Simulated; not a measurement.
# HF on a Si(100) slab cut from the Fd-3m phase: bond length against height over the surface, part 2 of 4

How does the energy of HF on a Si(100) slab cut from the Fd-3m phase (16 atoms of substrate and one adsorbate in a 2 × 2 cell) change over two coordinates at once? A grid of runs gives the map.

DFT PBE, scalar-relativistic, plane waves, PAW. The steps go on from the part before.

## (5) Point (1.675 Å, 1.12 Å)

File input.yaml:

```yaml
crystal:
  lattice:
    - [7.7354122308, 0.0, 0.0]
    - [0.0, 7.7354122308, 0.0]
    - [0.0, 0.0, 22.1119220869]
  atoms:
    - { symbol: Si, position: [0.0, 0.25, 0.1808978878] }
    - { symbol: Si, position: [0.0, 0.75, 0.1808978878] }
    - { symbol: Si, position: [0.5, 0.25, 0.1808978878] }
    - { symbol: Si, position: [0.5, 0.75, 0.1808978878] }
    - { symbol: Si, position: [0.0, 0.0, 0.2427396673] }
    - { symbol: Si, position: [0.0, 0.5, 0.2427396673] }
    - { symbol: Si, position: [0.5, 0.0, 0.2427396673] }
    - { symbol: Si, position: [0.5, 0.5, 0.2427396673] }
    - { symbol: Si, position: [0.25, 0.0, 0.3062012269] }
    - { symbol: Si, position: [0.25, 0.5, 0.3062012269] }
    - { symbol: Si, position: [0.75, 0.0, 0.3062012269] }
    - { symbol: Si, position: [0.75, 0.5, 0.3062012269] }
    - { symbol: Si, position: [0.25, 0.25, 0.3668573928] }
    - { symbol: Si, position: [0.25, 0.75, 0.3668573928] }
    - { symbol: Si, position: [0.75, 0.25, 0.3668573928] }
    - { symbol: Si, position: [0.75, 0.75, 0.3668573928] }
    - { symbol: F, position: [0.1417316912, 0.25, 0.4175088014] }
    - { symbol: H, position: [0.3582683088, 0.25, 0.4175088014] }
basis:
  ecutwfc: 420
kpoints:
  mp_grid: { grid: [4, 4, 1] }
hamiltonian:
  xc: pbe
scf:
  occupations: { method: gaussian, width: 0.05 }
output:
  forces: true
  eigenvalues: true
efield:
  axis: 3
  dipole_correction: true
  ramp_width: 0.04
```

Started as:

```console
$ dft run input.yaml --threads 1 --pin off --max-ram 3072MiB --backend cpu --events-out ev --progress --plain --runs-dir out
```

The log of the run:

```text
Warning: RAYON_NUM_THREADS=1 ignored (pool sized by the plan → 1); use --threads N
Engine: dft, x86_64-unknown-linux-gnu
Pseudopotentials: kind: paw
Pseudopotential: Si, paw, valence charge 4, recommended cutoff 420 eV (normal), Si.paw
Pseudopotential: F, paw, valence charge 7, recommended cutoff 420 eV (normal), F.paw
Pseudopotential: H, paw, valence charge 1, recommended cutoff 420 eV (normal), H.paw
Functional definition: PBE
  parameter kappa = 0.804
  parameter beta = 0.06672455060314922
  exchange = pbe_x(kappa = kappa, mu = beta*pi^2/3)
  correlation = pbe_c(beta = beta)
Crystal: 18 atoms, lattice volume = 1323.102 Å³
Basis set: ecut = 420 eV, 25797 PW (Γ), exchange–correlation on 108×108×300 points (8 copies of the dense FFT grid, shifted against one another)
Bands: 54, of which v1, the nominal top of the filled ones, is band 36 counted from 1 (35 counted from 0)
Symmetry: 2 space group operations
Space group: Pm (ITA 6), of the structure as read, at distance tolerance 1.1e-4 Å
k-points: 9 of 16 (time reversal used)
Non-local potential: Si, projectors of the file, l = 0: 2, l = 1: 2, l = 2: 2
Non-local potential: F, projectors of the file, l = 0: 2, l = 1: 2, l = 2: 1
Non-local potential: H, projectors of the file, l = 0: 2, l = 1: 1
PAW form: soft (Blöchl's): semilocal exchange-correlation on the pseudo side does not see the compensation charge
PAW one-centre angular grid: Si, 110 points (default); XC on 64 Gauss nodes
PAW one-centre angular grid: F, 110 points (default); XC on 64 Gauss nodes
PAW one-centre angular grid: H, 110 points (default); XC on 64 Gauss nodes
Initial density: superposition of atomic densities (neutral atoms: chi_scale 0, normalization atom), corrected by the library's trained network
Initial wavefunctions: pseudopotential atomic-orbital guess
Functional: x = pbe(κ = 0.804, μ = 0.2195149727645171), c = pbe(β = 0.06672455060314922)
SCF iter   1: F=—  HF=-10982.241717 eV  |F-HF|=—  |Δ(HF+E_count)|=         —  Δρ=2.43e-3  dr2=1.96e-1  ethr=1.77e-3  p=0.054 e·Å  D=7.45e-3 V/Å  ΔV_dip=-0.16 eV  dr2_dipole=7.20e-3  V_vac-E_F(+/−)=5.09/5.26 eV  ⟨swp⟩=9.6  Hψ=2910  notcnv=0  defer=26
efield: sawtooth ramp at fractional position 0.7792 (placed from the atoms, in the widest stretch of the axis that holds none; the zero of the levels goes with the place), width 0.0400; the density the first Hamiltonian is built on has a dipole p = 0.054 e·Å; the dipole correction subtracts the counter field D = 7.45e-3 V/Å, which shifts the + side's vacuum level by -0.16 eV against the − side's; the planar-averaged density in the ramp window peaks in size at 5.3e-6 e/Å³
preconditioner: auto → LDOS  [metal: Δε(μ)=0.016 eV  Ē_g=7.098 eV  σ=0.050 eV  W_gap=0.17  n_scr=102 (ndim 8)  ℏωp=8.5 eV  f_vac=0.613  D(μ)=7.04/eV (n_scr^D=18)  β→1.0]
SCF iter   2: F=—  HF=-10982.222345 eV  |F-HF|=—  |Δ(HF+E_count)|=   1.94e-2  Δρ=1.29e-3  dr2=5.63e-2  ethr=2.72e-4  p=0.047 e·Å  D=6.45e-3 V/Å  ΔV_dip=-0.14 eV  dr2_dipole=1.88e-3  V_vac-E_F(+/−)=5.19/5.33 eV  ⟨swp⟩=3.0  Hψ=964  notcnv=0  defer=99
SCF iter   3: F=—  HF=-10982.214829 eV  |F-HF|=—  |Δ(HF+E_count)|=   7.52e-3  Δρ=3.82e-4  dr2=7.20e-3  ethr=7.82e-5  p=0.037 e·Å  D=5.03e-3 V/Å  ΔV_dip=-0.11 eV  dr2_dipole=5.32e-4  V_vac-E_F(+/−)=5.20/5.31 eV  ⟨swp⟩=2.1  Hψ=730  notcnv=0  defer=99
SCF iter   4: F=—  HF=-10982.214695 eV  |F-HF|=—  |Δ(HF+E_count)|=   1.34e-4  Δρ=1.79e-4  dr2=8.37e-4  ethr=1.00e-5  p=0.036 e·Å  D=4.96e-3 V/Å  ΔV_dip=-0.11 eV  dr2_dipole=9.57e-6  V_vac-E_F(+/−)=5.20/5.31 eV  ⟨swp⟩=2.2  Hψ=727  notcnv=0  defer=99
SCF iter   5: F=—  HF=-10982.214618 eV  |F-HF|=—  |Δ(HF+E_count)|=   7.74e-5  Δρ=4.47e-5  dr2=6.52e-5  ethr=1.16e-6  p=0.036 e·Å  D=4.92e-3 V/Å  ΔV_dip=-0.11 eV  dr2_dipole=8.82e-6  V_vac-E_F(+/−)=5.21/5.31 eV  ⟨swp⟩=2.0  Hψ=690  notcnv=0  defer=99
SCF iter   6: F=—  HF=-10982.214834 eV  |F-HF|=—  |Δ(HF+E_count)|=   2.16e-4  Δρ=2.04e-5  dr2=8.60e-6  ethr=9.06e-8  p=0.036 e·Å  D=4.94e-3 V/Å  ΔV_dip=-0.11 eV  dr2_dipole=2.38e-7  V_vac-E_F(+/−)=5.21/5.31 eV  ⟨swp⟩=2.0  Hψ=725  notcnv=0  defer=99
SCF iter   7: F=—  HF=-10982.214838 eV  |F-HF|=—  |Δ(HF+E_count)|=   3.89e-6  Δρ=7.14e-6  dr2=9.38e-7  ethr=1.19e-8  p=0.036 e·Å  D=4.94e-3 V/Å  ΔV_dip=-0.11 eV  dr2_dipole=5.72e-8  V_vac-E_F(+/−)=5.20/5.31 eV  ⟨swp⟩=2.0  Hψ=712  notcnv=0  defer=99
SCF iter   8: F=—  HF=-10982.214839 eV  |F-HF|=—  |Δ(HF+E_count)|=   1.10e-6  Δρ=3.22e-6  dr2=1.32e-7  ethr=1.30e-9  p=0.036 e·Å  D=4.95e-3 V/Å  ΔV_dip=-0.11 eV  dr2_dipole=1.38e-9  V_vac-E_F(+/−)=5.20/5.31 eV  ⟨swp⟩=2.0  Hψ=709  notcnv=0  defer=99
SCF iter   9: F=-10982.214839 eV  HF=-10982.214839 eV  |F-HF|=3.32e-8  |Δ(HF+E_count)|=   1.78e-7  Δρ=8.59e-7  dr2=1.20e-8  ethr=1.39e-10  p=0.036 e·Å  D=4.95e-3 V/Å  ΔV_dip=-0.11 eV  dr2_dipole=2.24e-13  V_vac-E_F(+/−)=5.20/5.31 eV  ⟨swp⟩=17.7  Hψ=3171  notcnv=0
SCF 1 converged in 9 iterations: F = -10982.214839 eV  dr2 = 1.20e-8
SCF converged after 9 iterations
Free energy (F): -10982.214839 eV
Harris-Foulkes:  -10982.214839 eV  (|F-HF|=3.32e-8)
Internal energy: -10982.204347 eV  (E = F + TS)
E sigma→0 (E₀):  -10982.209593 eV
Entropy (-TS):   -0.010492 eV (-0.583 meV/atom)
Fermi energy:    -2.387537 eV
Dipole field:    D = 0.004948 V/Å  (p = 0.036182 e·Å, saw-weighted, corrected)
Work function:   Φ+ = 5.2046 eV   Φ− = 5.3140 eV
Levels:          The Fermi level and band energies are counted from a zero that moves with the ramp; work functions are not
--- Per-component energies (eV) ---
  E_band       = -548.142875
  E_kinetic    = 840.136735
  E_local      = -16364.387677  (includes V_loc(G=0)·N_el)
  E_nonlocal   = 494.245914
  E_hartree    = 7711.165091
  E_xc         = -955.133659
  E_vxc        = -837.955736  (∫ρ·V_xc dr)
  E_paw        = -8401.321728  (= ΣΔE_a)
  E_vpaw       = -102.584627  (= ΣTr[D̂ρ^β])
  E_aug_tail   = 0.000906  (compensation charges beyond the density's cutoff)
  E_efield     = 0.000090  (sawtooth field / dipole correction)
  E_vefield    = 0.071894  (∫n·V_field dr)
  E_ewald      = 5693.089982
  E_smearing   = -0.010492  (= −TS)
  E_closure    = 0.000000  (closes the sum)
  Σ components = -10982.214839   (vs F -10982.214839, Δ=0.00e0)
--- Forces (eV/Å), atoms counted from 1 ---
  atom   1  Si     0.15540631     0.00000000     0.27492515
  atom   2  Si    -0.22785538     0.00000000     0.06778802
  atom   3  Si    -0.15831694     0.00000000     0.24873413
  atom   4  Si     0.22319974     0.00000000     0.04754898
  atom   5  Si     0.02603243    -0.14811636    -0.15626104
  atom   6  Si     0.02603243     0.14811636    -0.15626104
  atom   7  Si    -0.06087666    -0.09563182    -0.11665344
  atom   8  Si    -0.06087666     0.09563182    -0.11665344
  atom   9  Si    -0.01339099    -0.29647549    -0.07391150
  atom  10  Si    -0.01339099     0.29647549    -0.07391150
  atom  11  Si    -0.02471975    -0.06090392    -0.01440091
  atom  12  Si    -0.02471975     0.06090392    -0.01440091
  atom  13  Si     7.13877402     0.00000000   -10.27109225
  atom  14  Si     0.00090728     0.00000000    -0.10266780
  atom  15  Si    -0.14552213     0.00000000     0.01733954
  atom  16  Si     0.01789109     0.00000000     0.09342329
  atom  17  F    -11.39353888     0.00000000     9.81931689
  atom  18  H      4.53499766     0.00000000     0.52711994
  max |Σ_I F_I| component: 3.28e-5 eV/Å
--- Band table (eV; the first three rows and the last of 9) ---
  k-point 0: bands = ["-29.3010", "-13.2379", "-12.1357", "-11.8238", "-11.5247", "-11.3797", "-10.8697", "-10.3525", "-10.1109", "-9.8403", "-9.7793", "-9.5270", "-9.1916", "-8.9468", "-8.6785", "-8.1482", "-7.7384", "-7.4461", "-7.1869", "-5.2981", "-5.2561", "-4.9508", "-4.5391", "-4.3252", "-4.2078", "-4.1459", "-3.8367", "-3.7688", "-3.6969", "-3.3690", "-3.3526", "-3.3027", "-3.2328", "-2.9260", "-2.8610", "-2.3377", "-2.1107", "-2.0976", "-1.7360", "-1.4313", "-0.8815", "-0.6936", "-0.5344", "-0.0569", "0.0793", "0.2586", "0.2896", "0.3985", "0.4316", "0.5111", "0.5589", "1.3265", "1.3341", "1.7031"]
  k-point 1: bands = ["-29.3010", "-13.1134", "-12.2484", "-12.0203", "-11.3888", "-11.2772", "-10.8175", "-10.4266", "-10.3431", "-10.2690", "-9.8852", "-9.4869", "-9.3135", "-8.2722", "-8.2264", "-7.8351", "-7.4325", "-7.3645", "-7.1162", "-5.4648", "-5.4415", "-5.2449", "-4.9386", "-4.8545", "-4.4318", "-4.2771", "-4.0729", "-3.9475", "-3.5183", "-3.4304", "-3.3125", "-3.3073", "-3.2106", "-2.9559", "-2.8093", "-2.5923", "-2.3431", "-2.1391", "-1.8355", "-1.5506", "-0.7947", "-0.4296", "-0.0211", "0.0947", "0.2560", "0.3164", "0.7641", "0.8460", "1.1341", "1.2701", "1.3938", "1.4421", "1.5054", "1.5361"]
  k-point 2: bands = ["-29.3010", "-12.7960", "-12.7055", "-11.9909", "-11.1198", "-11.0137", "-10.9588", "-10.8647", "-10.5152", "-10.4247", "-10.0097", "-9.6812", "-8.5062", "-8.3972", "-7.6202", "-7.5897", "-7.5629", "-7.1883", "-6.0192", "-5.9455", "-5.5449", "-5.4260", "-5.3657", "-5.2931", "-5.1845", "-5.1829", "-4.2526", "-3.8143", "-3.8033", "-3.0510", "-3.0371", "-3.0294", "-2.9853", "-2.8092", "-2.7411", "-2.4534", "-2.4175", "-2.3624", "-2.3364", "-1.9037", "-0.6082", "-0.3061", "-0.1404", "-0.1003", "0.4368", "0.8808", "0.9835", "1.1372", "1.3811", "1.5711", "1.6842", "1.7004", "1.8833", "1.9305"]
  k-point 8: bands = ["-29.3010", "-12.4972", "-12.2527", "-12.2367", "-12.2109", "-11.6307", "-10.5289", "-10.4756", "-10.3873", "-10.2917", "-9.8558", "-9.6629", "-8.2042", "-8.1809", "-8.1661", "-7.7597", "-6.5200", "-6.4903", "-6.4688", "-6.3897", "-5.3620", "-5.3268", "-5.3151", "-5.2579", "-5.2502", "-5.2232", "-5.1566", "-5.0389", "-4.2465", "-2.9400", "-2.9166", "-2.8501", "-2.7678", "-2.6962", "-2.6590", "-2.6559", "-1.9257", "-1.8039", "-1.7431", "-1.6901", "-1.4388", "-1.4225", "-1.4045", "-0.0448", "1.3802", "1.5863", "1.6406", "1.6677", "1.9334", "2.0601", "2.1057", "2.1446", "2.1641", "2.1881"]
```

It took 18 s on 1 thread of AMD EPYC 9R45 (Zen 5), shared host; peak memory 1.3 GiB.

From the log: work function 5.20 eV (top face), 5.31 eV (bottom face); dipole along +c 0.036 e·Å per cell.

## (6) Grid point (2.415 Å, 1.12 Å)

Edit input.yaml of step 5 so:

```diff
@@ -22,4 +22,4 @@
     - { symbol: Si, position: [0.75, 0.75, 0.3668573928] }
-    - { symbol: F, position: [0.1417316912, 0.25, 0.4175088014] }
-    - { symbol: H, position: [0.3582683088, 0.25, 0.4175088014] }
+    - { symbol: F, position: [0.093899722, 0.25, 0.4175088014] }
+    - { symbol: H, position: [0.406100278, 0.25, 0.4175088014] }
 basis:
```

Started as:

```console
$ dft run input.yaml --threads 1 --pin off --max-ram 3072MiB --backend cpu --events-out ev --progress --plain --runs-dir out
```

The log of the run (excerpt; [...] marks lines left out):

```text
[...]
SCF converged after 9 iterations
Free energy (F): -10984.567343 eV
[...]
E sigma→0 (E₀):  -10984.562376 eV
Entropy (-TS):   -0.009933 eV (-0.552 meV/atom)
Fermi energy:    -2.428609 eV
Dipole field:    D = 0.000797 V/Å  (p = 0.005825 e·Å, saw-weighted, corrected)
Work function:   Φ+ = 5.3161 eV   Φ− = 5.3337 eV
[...]
  atom   2  Si    -0.26034353     0.00000000     0.03471972
  atom   3  Si    -0.16632374     0.00000000     0.24137032
  atom   4  Si     0.25493437     0.00000000    -0.00381116
  atom   5  Si     0.05953500    -0.13509484    -0.14027988
  atom   6  Si     0.05953500     0.13509484    -0.14027988
  atom   7  Si    -0.07111268    -0.08008573    -0.07382746
  atom   8  Si    -0.07111268     0.08008573    -0.07382746
[...]
--- Band table (eV; the first three rows and the last of 9) ---
[...]
```

It took 20 s on 1 thread of AMD EPYC 9R45 (Zen 5), shared host; peak memory 1.3 GiB.

Read from this run: work function 5.32 eV (top face), 5.33 eV (bottom face); dipole along +c 0.006 e·Å per cell.

(Part 2 of 4 ends here.)
